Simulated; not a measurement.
# C5H5Li: a spread of methods and bases, part 2 of 2

Gaussian basis; the settings change from run to run.

**6. B2PLYP/def2-mTZVPP**

Options: charge +1, multiplicity 2, relativity set to none.

File in.yaml:

```yaml
crystal:
  periodic: [false, false, false]
  atoms:
    - {symbol: C, position_ang: [-0.803631, -0.824679, -0.372559]}
    - {symbol: C, position_ang: [-0.293022, -0.705204, 0.938771]}
    - {symbol: C, position_ang: [0.456328, 0.489788, 1.008193]}
    - {symbol: C, position_ang: [0.408929, 1.108955, -0.260301]}
    - {symbol: C, position_ang: [-0.369674, 0.296484, -1.113543]}
    - {symbol: Li, position_ang: [1.282052, -0.779008, -0.427747]}
    - {symbol: H, position_ang: [-1.434657, -1.622745, -0.738583]}
    - {symbol: H, position_ang: [-0.464526, -1.395786, 1.752934]}
    - {symbol: H, position_ang: [0.959004, 0.874362, 1.884874]}
    - {symbol: H, position_ang: [0.869099, 2.050790, -0.525438]}
    - {symbol: H, position_ang: [-0.609882, 0.507044, -2.146613]}
basis:
  gaussian: {orbitals: def2-mTZVPP}
total_charge: 1
magnetization: {spin_polarized: true, initial_magnetization: 1}
hamiltonian: {xc: {name: B2PLYP}, pseudopotentials: {relativity: none}}
```

Run with:

```bash
> dft run in.yaml --threads 2 --pin off --events-out ev --progress --plain --max-ram 32768MiB --backend cpu
```

The log of the run, shortened:

```text
Functional definition: B2PLYP
  name "B2PLYP"
  cite "Grimme, J. Chem. Phys. 124, 034108 (2006) doi:10.1063/1.2148954"
  cite "Becke, Phys. Rev. A 38, 3098 (1988) doi:10.1103/PhysRevA.38.3098"
  cite "Lee, Yang & Parr, Phys. Rev. B 37, 785 (1988) doi:10.1103/PhysRevB.37.785"
[...]
1267 factors; integrals over basis functions are off by at most 1.3e-3 eV
[...]
mean field -5453.16185994 eV, -200.4000020670 hartree, gradient 6.0e-8 eV, S^2 0.791617; 2 other end points of the search recorded, 0 dependent functions left out
5 core orbitals not correlated: weight in the atoms' cores, before any rotation towards them, 1.000 or more for the frozen orbitals, at most 0.000 for the correlated occupied ones
reference -5453.16201248 eV, -200.4000076727 hartree; 14, 13 occupied and 112, 113 virtual orbitals, 1267 factors
second order -22.68067764 eV of doubles, -0.00000000 eV of singles
Total energy: -5459.28579544 eV, -200.6250525457 hartree
```

Run time: 54 s. Hardware: 2 threads, shared host.

⟨S²⟩ 0.792.

**7. PBEsol/6-31++G****

Set apart from the defaults: coordinates scaled by 1.05, a point charge of 0.50 e beside it, D3(BJ) dispersion.

File in.yaml:

```yaml
crystal:
  periodic: [false, false, false]
  atoms:
    - {symbol: C, position_ang: [-0.843813, -0.865913, -0.391187]}
    - {symbol: C, position_ang: [-0.307673, -0.740464, 0.985710]}
    - {symbol: C, position_ang: [0.479145, 0.514277, 1.058602]}
    - {symbol: C, position_ang: [0.429375, 1.164403, -0.273316]}
    - {symbol: C, position_ang: [-0.388158, 0.311308, -1.169220]}
    - {symbol: Li, position_ang: [1.346155, -0.817958, -0.449134]}
    - {symbol: H, position_ang: [-1.506390, -1.703882, -0.775512]}
    - {symbol: H, position_ang: [-0.487752, -1.465576, 1.840580]}
    - {symbol: H, position_ang: [1.006955, 0.918080, 1.979118]}
    - {symbol: H, position_ang: [0.912554, 2.153329, -0.551710]}
    - {symbol: H, position_ang: [-0.640376, 0.532397, -2.253943]}
basis:
  gaussian: {orbitals: "6-31++G**", point_charges: [{charge: 0.50, position_ang: [6.047, 0.249, 0.201]}]}
hamiltonian: {xc: {name: PBEsol}, dispersion: d3bj}
output: {forces: true}
```

Same command.

The log of the run, shortened:

```text
Functional definition: PBEsol
  name "PBEsol"
  cite "Perdew et al., Phys. Rev. Lett. 100, 136406 (2008) doi:10.1103/PhysRevLett.100.136406"
  cite "Perdew, Burke & Ernzerhof, Phys. Rev. Lett. 77, 3865 (1996) doi:10.1103/PhysRevLett.77.3865"
  parent pbesol
[...]
1399 factors; their error is unknown
[...]
mean field -5439.37807954 eV, -199.8934574802 hartree, gradient 3.6e-5 eV, S^2 0.000000; 0 other end points of the search recorded, 0 dependent functions left out
[...]
reference -5439.37819327 eV, -199.8934616596 hartree; 19, 19 occupied and 125, 125 virtual orbitals, 1399 factors
Total energy: -5439.46811978 eV, -199.8967663981 hartree
Atom 0 at    -0.843813    -0.865913    -0.391187 Å, force     0.860895     0.991485     0.454883 eV/Å
Atom 1 at    -0.307673    -0.740464     0.985710 Å, force     0.270546     0.784768    -1.036000 eV/Å
Atom 2 at     0.479145     0.514277     1.058602 Å, force    -0.479270    -0.556122    -1.062700 eV/Å
Atom 3 at     0.429375     1.164403    -0.273316 Å, force    -0.438436    -1.193407     0.239294 eV/Å
Atom 4 at    -0.388158     0.311308    -1.169220 Å, force     0.358236    -0.316747     1.246176 eV/Å
Atom 5 at     1.346155    -0.817958    -0.449134 Å, force    -0.618210     0.239901     0.128773 eV/Å
Atom 6 at    -1.506390    -1.703882    -0.775512 Å, force     0.745926     0.952205     0.437543 eV/Å
Atom 7 at    -0.487752    -1.465576     1.840580 Å, force     0.192772     0.824289    -0.963284 eV/Å
Atom 8 at     1.006955     0.918080     1.979118 Å, force    -0.626720    -0.434105    -1.009248 eV/Å
Atom 9 at     0.912554     2.153329    -0.551710 Å, force    -0.574630    -1.084164     0.313112 eV/Å
Atom 10 at    -0.640376     0.532397    -2.253943 Å, force     0.276627    -0.244621     1.230474 eV/Å
Dipole moment:     0.563456    -0.448528    -0.248256 e Å
```

It took 4.1 s on 2 threads, shared host.

Largest force 1.390 eV/Å, dipole 3.66 D.

**8. wB97M-V/def2-mTZVPP**

File in.yaml:

```yaml
crystal:
  periodic: [false, false, false]
  atoms:
    - {symbol: C, position_ang: [-0.803631, -0.824679, -0.372559]}
    - {symbol: C, position_ang: [-0.293022, -0.705204, 0.938771]}
    - {symbol: C, position_ang: [0.456328, 0.489788, 1.008193]}
    - {symbol: C, position_ang: [0.408929, 1.108955, -0.260301]}
    - {symbol: C, position_ang: [-0.369674, 0.296484, -1.113543]}
    - {symbol: Li, position_ang: [1.282052, -0.779008, -0.427747]}
    - {symbol: H, position_ang: [-1.434657, -1.622745, -0.738583]}
    - {symbol: H, position_ang: [-0.464526, -1.395786, 1.752934]}
    - {symbol: H, position_ang: [0.959004, 0.874362, 1.884874]}
    - {symbol: H, position_ang: [0.869099, 2.050790, -0.525438]}
    - {symbol: H, position_ang: [-0.609882, 0.507044, -2.146613]}
basis:
  gaussian: {orbitals: def2-mTZVPP}
hamiltonian: {xc: {name: wB97M-V}}
```

Launched as before.

The log of the run, shortened:

```text
Functional definition: wB97M-V
  name "wB97M-V"
  cite "Mardirossian & Head-Gordon, J. Chem. Phys. 144, 214110 (2016) doi:10.1063/1.4952647"
  cite "Becke, J. Chem. Phys. 107, 8554 (1997) doi:10.1063/1.475007"
  cite "Vydrov & Van Voorhis, J. Chem. Phys. 133, 244103 (2010) doi:10.1063/1.3521275"
  # Of w^i u^j: cxij and so on, Table III.
[...]
  gx(w, u) = 1 - cx + cx01*u + cx10*w
  gss(w, u) = css00 + css04*u^4 + css10*w + css20*w^2 + css43*w^4*u^3
  gos(w, u) = cos00 + cos10*w + (cos20 + cos21*u)*w^2 + (cos60 + cos61*u)*w^6
[...]
      + integral(e_c_pw_mod_opposite_spin*gos(b97_w_opposite, b97_u_opposite)) + vv10(b, c)
1343 factors; their error is unknown
296 factors; integrals over basis functions are off by at most 1.7e-5 eV
[...]
mean field -5470.81409236 eV, -201.0487096432 hartree, gradient 4.7e-5 eV, S^2 0.000000; 0 other end points of the search recorded, 0 dependent functions left out
reference -5470.81413911 eV, -201.0487113612 hartree; 19, 19 occupied and 112, 112 virtual orbitals, 1343 factors
Total energy: -5470.81413911 eV, -201.0487113612 hartree
```

It took 10 s on 2 threads, shared host.

**9. wPBEh/def2-SVP**

Options: charge +1, multiplicity 2, restricted open-shell orbitals, coordinates scaled by 0.92.

File in.yaml:

```yaml
crystal:
  periodic: [false, false, false]
  atoms:
    - {symbol: C, position_ang: [-0.739341, -0.758705, -0.342754]}
    - {symbol: C, position_ang: [-0.269580, -0.648788, 0.863670]}
    - {symbol: C, position_ang: [0.419822, 0.450605, 0.927537]}
    - {symbol: C, position_ang: [0.376214, 1.020239, -0.239477]}
    - {symbol: C, position_ang: [-0.340100, 0.272765, -1.024459]}
    - {symbol: Li, position_ang: [1.179488, -0.716687, -0.393527]}
    - {symbol: H, position_ang: [-1.319884, -1.492926, -0.679496]}
    - {symbol: H, position_ang: [-0.427364, -1.284124, 1.612699]}
    - {symbol: H, position_ang: [0.882284, 0.804413, 1.734085]}
    - {symbol: H, position_ang: [0.799571, 1.886726, -0.483403]}
    - {symbol: H, position_ang: [-0.561092, 0.466481, -1.974884]}
basis:
  gaussian: {orbitals: def2-SVP}
total_charge: 1
magnetization: {spin_polarized: false, initial_magnetization: 1}
hamiltonian: {xc: {name: wPBEh}}
output: {forces: true}
```

Same command.

The log of the run, shortened:

```text
Functional definition: wPBEh
  name "wPBEh"
  cite "Heyd, Scuseria & Ernzerhof, J. Chem. Phys. 118, 8207 (2003) doi:10.1063/1.1564060"
  cite "Krukau, Vydrov, Izmaylov & Scuseria, J. Chem. Phys. 125, 224106 (2006) doi:10.1063/1.2404663"
  cite "Heyd & Scuseria, J. Chem. Phys. 120, 7274 (2004) doi:10.1063/1.1668634"
  cite "Ernzerhof & Perdew, J. Chem. Phys. 109, 3313 (1998) doi:10.1063/1.476928"
  cite "Perdew, Burke & Ernzerhof, Phys. Rev. Lett. 77, 3865 (1996) doi:10.1103/PhysRevLett.77.3865"
  parent pbe
[...]
1109 factors; integrals over basis functions are off by at most 1.2e-3 eV
103 factors; integrals over basis functions are off by at most 6.8e-7 eV
[...]
mean field -5449.76681822 eV, -200.2752365848 hartree, gradient 2.6e-8 eV, S^2 0.750000; 4 other end points of the search recorded, 0 dependent functions left out
[...]
Atom 1 at    -0.269580    -0.648788     0.863670 Å, force     0.542641    -2.019663     5.243134 eV/Å
Atom 2 at     0.419822     0.450605     0.927537 Å, force     0.707170    -0.736332     6.017195 eV/Å
Atom 3 at     0.376214     1.020239    -0.239477 Å, force     0.314395     4.315446    -4.254425 eV/Å
Atom 4 at    -0.340100     0.272765    -1.024459 Å, force     0.108708     2.778856    -4.859061 eV/Å
Atom 5 at     1.179488    -0.716687    -0.393527 Å, force     2.632957    -1.599233    -0.880475 eV/Å
Atom 6 at    -1.319884    -1.492926    -0.679496 Å, force    -2.786224    -3.377676    -1.546027 eV/Å
Atom 7 at    -0.427364    -1.284124     1.612699 Å, force    -0.713852    -2.875291     3.442175 eV/Å
Atom 8 at     0.882284     0.804413     1.734085 Å, force     2.071295     1.622295     3.773175 eV/Å
Atom 9 at     0.799571     1.886726    -0.483403 Å, force     1.887428     4.034854    -1.161777 eV/Å
Atom 10 at    -0.561092     0.466481    -1.974884 Å, force    -1.002774     0.916151    -4.329700 eV/Å
Dipole moment:     0.653914    -0.404011    -0.221373 e Å
```

It took 1.8 min on 2 threads, shared host.

Largest force 6.103 eV/Å.

**10. All runs side by side**

```tsv
level	charge	multiplicity	geometry	functions	energy (eV)	time
r2SCANh/cc-pVTZ-DK	0	1	relaxed	250	-5472.137	14 s
HSE06/pcseg-2	-1	2	shaken	235	-5463.931	16 s
wPBEh/STO-3G	0	1	relaxed	35	-5399.247	4.8 s
B2GP-PLYP/def2-SVP	0	1	relaxed	104	-5459.813	7.5 s
B2PLYP/def2-mTZVPP	1	2	relaxed	131	-5459.286	54 s
PBEsol/6-31++G**	0	1	scaled, point charge	144	-5439.468	4.1 s
wB97M-V/def2-mTZVPP	0	1	relaxed	131	-5470.814	10 s
wPBEh/def2-SVP	1	2	scaled	104	-5449.767	1.8 min
```

**11. Results**

This closing draws on all 2 parts.

```
                                         quantity                    value
                                             runs                        8
                                         quickest  PBEsol/6-31++G**, 4.1 s
                                          slowest  wPBEh/def2-SVP, 1.8 min
spread of total energies, same state and geometry                  72.9 eV
                  dipole, same state and geometry           1.56 to 3.92 D
```

Run time spans a factor of 26, from PBEsol/6-31++G** to wPBEh/def2-SVP. The jobs differ in tasks and options as well as level. The totals spread over 73 eV; they can't be compared across methods or bases. At the PBE0-D4/def2-TZVP geometry and in the same state, runs without warnings or point charges leave forces up to 0.78 eV/Å (wPBEh/STO-3G). At that geometry and state the dipole changes by 151 % between the lowest and highest value.
